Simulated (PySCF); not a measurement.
# UPBE/6-31G(d) (spherical functions) run of C2H6NSi (SMILES C/N=C\[SiH2])

Aim: the vertical ionisation energy of C2H6NSi at UPBE/6-31G* (spherical functions), from 2 runs. The job is set up through a Python script.

Program for the calculation: PySCF 2.14.0.

## 1. The structure to begin with

The species is C2H6NSi (10 atoms), meant as a doublet with charge 0. SMILES: `C/N=C\[SiH2]`. Geometry: relaxed at GFN2-xTB.

Bond lengths: C1–N2 1.433 Å, N2–C3 1.260 Å, C3–Si4 1.906 Å, C1–H5 1.094 Å, C1–H6 1.090 Å, C1–H7 1.093 Å, C3–H8 1.088 Å, Si4–H9 1.459 Å, Si4–H10 1.459 Å. Some angles: C1–N2–C3 121.4°, N2–C3–Si4 126.8°, N2–C1–H5 111.7°, N2–C1–H6 107.9°, N2–C1–H7 111.4°, N2–C3–H8 113.8°, Si4–C3–H8 119.4°, C3–Si4–H9 112.2°, C3–Si4–H10 112.1°, H5–C1–H6 109.0°.

## 2. A single-point energy at UPBE/6-31G(d) (spherical functions)

Contents of job.py:

```python
from pyscf import gto, dft

mol = gto.Mole()
mol.atom = '''
C     -0.952850     0.728870    -0.676740
N     -1.073990    -0.630350    -0.239180
C     -0.139120    -1.207530     0.377320
Si     1.552800    -0.463030     0.840220
H     -0.757760     1.407510     0.158730
H     -1.891370     1.011790    -1.153050
H     -0.139780     0.845300    -1.398480
H     -0.362560    -2.236250     0.650530
H      1.428720     0.647960     1.777470
H      2.335910    -0.104290    -0.336820
'''
mol.max_memory = 1860
mol.basis = '6-31g*'
mol.spin = 1
mol.verbose = 3
mol.charge = 0
mol.build()

calc0 = dft.UKS(mol)
calc0.xc = 'pbe'
calc0.conv_tol = 1e-10
calc0.grids.level = 4
calc0.kernel()
if not calc0.converged:
    calc0 = calc0.newton().run(calc0.mo_coeff, calc0.mo_occ)

energy = calc0.e_tot
print('E(%s) = %.9f' % ('PBE', energy))
```

Command:

```bash
$ OMP_NUM_THREADS=1 python job.py
```

The log of the run:

```text
converged SCF energy = -423.619459946011  <S^2> = 0.75250212  2S+1 = 2.0025006
E(PBE) = -423.619459946
```

Wall time 23 s (1 thread of Arm Neoverse V1, shared host); peak memory 0.39 GiB.

## 3. The singlet cation

Contents of calc.py:

```python
from pyscf import gto, dft

mol = gto.M(
    atom='''
C     -0.952850     0.728870    -0.676740
N     -1.073990    -0.630350    -0.239180
C     -0.139120    -1.207530     0.377320
Si     1.552800    -0.463030     0.840220
H     -0.757760     1.407510     0.158730
H     -1.891370     1.011790    -1.153050
H     -0.139780     0.845300    -1.398480
H     -0.362560    -2.236250     0.650530
H      1.428720     0.647960     1.777470
H      2.335910    -0.104290    -0.336820
''',
    max_memory=1860,
    charge=1,
    basis='6-31g*',
    verbose=4,
    spin=0,
)

myscf = dft.RKS(mol)
myscf.xc = 'pbe'
myscf.grids.level = 4
myscf.conv_tol = 1e-10
myscf.kernel()
if not myscf.converged:
    myscf = myscf.newton().run(myscf.mo_coeff, myscf.mo_occ)

e_final = myscf.e_tot
print(f'total energy: {e_final:.8f} hartree')
```

Command:

```bash
$ OMP_NUM_THREADS=1 python calc.py
```

The log of the run:

```text
PySCF version 2.14.0

[INPUT] num. atoms = 10
[INPUT] num. electrons = 38
[INPUT] charge = 1
[INPUT] spin (= nelec alpha-beta = 2S) = 0
[INPUT] symmetry False subgroup None
[INPUT] Mole.unit = angstrom
[INPUT] Symbol           X                Y                Z      unit          X                Y                Z       unit  Magmom
[INPUT]  1 C     -0.952850000000   0.728870000000  -0.676740000000 AA   -1.800625537792   1.377364680412  -1.278853257538 Bohr   0.0
[INPUT]  2 N     -1.073990000000  -0.630350000000  -0.239180000000 AA   -2.029546960522  -1.191188862620  -0.451984694473 Bohr   0.0
[INPUT]  3 C     -0.139120000000  -1.207530000000   0.377320000000 AA   -0.262898698449  -2.281900987196   0.713031461321 Bohr   0.0
[INPUT]  4 Si     1.552800000000  -0.463030000000   0.840220000000 AA    2.934366726225  -0.874999887457   1.587785684382 Bohr   0.0
[INPUT]  5 H     -0.757760000000   1.407510000000   0.158730000000 AA   -1.431958868150   2.659808417587   0.299956227752 Bohr   0.0
[INPUT]  6 H     -1.891370000000   1.011790000000  -1.153050000000 AA   -3.574171300219   1.912005995574  -2.178948707930 Bohr   0.0
[INPUT]  7 H     -0.139780000000   0.845300000000  -1.398480000000 AA   -0.264145917692   1.597385493095  -2.642744190682 Bohr   0.0
[INPUT]  8 H     -0.362560000000  -2.236250000000   0.650530000000 AA   -0.685139103722  -4.225900046059   1.229323535813 Bohr   0.0
[INPUT]  9 H      1.428720000000   0.647960000000   1.777470000000 AA    2.699889508689   1.224466939673   3.358931494631 Bohr   0.0
[INPUT] 10 H      2.335910000000  -0.104290000000  -0.336820000000 AA    4.414230151633  -0.197079537531  -0.636497553276 Bohr   0.0

nuclear repulsion = 148.588728824135
number of shells = 38
number of NR pGTOs = 156
number of NR cGTOs = 72
basis = 6-31g*
ecp = {}

******** <class 'pyscf.dft.rks.RKS'> ********
method = RKS
initial guess = minao
damping factor = 0
level_shift factor = 0
DIIS = <class 'pyscf.scf.diis.CDIIS'>
diis_start_cycle = 1
diis_space = 8
diis_damp = 0
SCF conv_tol = 1e-10
SCF conv_tol_grad = None
SCF max_cycles = 50
direct_scf = True
direct_scf_tol = 1e-13
XC library pyscf.dft.libxc version 7.0.0
    S. Lehtola, C. Steigemann, M. J.T. Oliveira, and M. A.L. Marques.,  SoftwareX 7, 1–5 (2018)
XC functionals = pbe
    J. P. Perdew, K. Burke, and M. Ernzerhof.,  Phys. Rev. Lett. 77, 3865 (1996)
    J. P. Perdew, K. Burke, and M. Ernzerhof.,  Phys. Rev. Lett. 78, 1396 (1997)
    J. P. Perdew, K. Burke, and M. Ernzerhof.,  Phys. Rev. Lett. 77, 3865 (1996)
    J. P. Perdew, K. Burke, and M. Ernzerhof.,  Phys. Rev. Lett. 78, 1396 (1997)
radial grids:
    Treutler-Ahlrichs [JCP 102, 346 (1995); DOI:10.1063/1.469408] (M4) radial grids

becke partition: Becke, JCP 88, 2547 (1988); DOI:10.1063/1.454033
pruning grids: <function nwchem_prune>
grids dens level: 4
symmetrized grids: False
atomic radii adjust function: <function treutler_atomic_radii_adjust>
small_rho_cutoff = 0
Set gradient conv threshold to 1e-05
Initial guess from minao.
tot grids = 208264
init E= -423.803782389168
  HOMO = -0.273094311886361  LUMO = -0.174083646949731  gap/eV = 2.69422
cycle= 1 E= -423.236224055341  delta_E= 0.568  |g|= 0.461  |ddm|=  2.9
  HOMO = -0.411392883446799  LUMO = -0.3090260225866  gap/eV = 2.78554
cycle= 2 E= -421.664929951273  delta_E= 1.57  |g|= 1.97  |ddm|= 2.73
  HOMO = -0.426983765479318  LUMO = -0.404781623556854  gap/eV = 0.60415
cycle= 3 E= -423.287067441647  delta_E= -1.62  |g|= 0.321  |ddm|= 2.16
  HOMO = -0.431626074975971  LUMO = -0.391882751092372  gap/eV = 1.08147
cycle= 4 E= -423.315461920889  delta_E= -0.0284  |g|= 0.16  |ddm|= 0.852
  HOMO = -0.420973295365495  LUMO = -0.393245074206621  gap/eV = 0.75452
cycle= 5 E= -423.319854747619  delta_E= -0.00439  |g|= 0.162  |ddm|= 0.561
  HOMO = -0.424923117860077  LUMO = -0.396547870823894  gap/eV = 0.77213
cycle= 6 E= -423.327633272496  delta_E= -0.00778  |g|= 0.048  |ddm|= 0.144
  HOMO = -0.426567815936424  LUMO = -0.398188395374772  gap/eV = 0.77224
cycle= 7 E= -423.328080418666  delta_E= -0.000447  |g|= 0.0348  |ddm|= 0.031
  HOMO = -0.427014901285606  LUMO = -0.397725432112854  gap/eV = 0.79701
cycle= 8 E= -423.32855931069  delta_E= -0.000479  |g|= 0.00368  |ddm|= 0.0549
  HOMO = -0.42693751907097  LUMO = -0.397533753333252  gap/eV = 0.80012
cycle= 9 E= -423.328563962302  delta_E= -4.65e-06  |g|= 0.000672  |ddm|= 0.00501
  HOMO = -0.426995840400002  LUMO = -0.39760330225558  gap/eV = 0.79981
cycle= 10 E= -423.328564014897  delta_E= -5.26e-08  |g|= 0.000448  |ddm|= 0.000523
  HOMO = -0.426993013189297  LUMO = -0.397580843445895  gap/eV = 0.80035
cycle= 11 E= -423.328564108818  delta_E= -9.39e-08  |g|= 3.16e-05  |ddm|= 0.000964
  HOMO = -0.426992351046213  LUMO = -0.397581450541039  gap/eV = 0.80031
cycle= 12 E= -423.328564109281  delta_E= -4.63e-10  |g|= 1.32e-06  |ddm|= 6.29e-05
  HOMO = -0.426992420880574  LUMO = -0.397581422545656  gap/eV = 0.80031
cycle= 13 E= -423.32856410928  delta_E= 1.36e-12  |g|= 1.45e-06  |ddm|= 2.85e-06
  HOMO = -0.426992042031585  LUMO = -0.397581514393815  gap/eV = 0.80030
Extra cycle  E= -423.328564109199  delta_E= 8.08e-11  |g|= 1.51e-05  |ddm|= 2.56e-05
converged SCF energy = -423.328564109199
total energy: -423.32856411 hartree
```

Run time: 14 s. Hardware: 1 thread of Arm Neoverse V1, shared host; peak memory 0.36 GiB.

## 4. Summary of results

At UPBE/6-31G* (spherical functions):

| quantity | value |
| --- | --- |
| doublet C2H6NSi: total energy | -423.61946 Eh |
| doublet C2H6NSi: dipole moment | 0.95 D |
| doublet C2H6NSi: HOMO energy (highest over α and β) | -4.81 eV |
| doublet C2H6NSi: LUMO energy (lowest over α and β) | -3.16 eV |
| doublet C2H6NSi: ⟨S²⟩ | 0.753 |
| singlet cation: total energy | -423.32856 Eh |
| singlet cation: HOMO energy | -11.62 eV |
| singlet cation: LUMO energy | -10.82 eV |
| singlet cation: HOMO–LUMO gap | 0.80 eV |
| vertical ionisation energy (to the singlet cation) | 7.916 eV |

What this shows: Removing an electron at fixed nuclei costs 7.92 eV (764 kJ/mol). Only the singlet of the ionised species was computed; a triplet could lie lower. Mulliken charges (doublet C2H6NSi) run from -0.40 on C1 to +0.19 on H7.
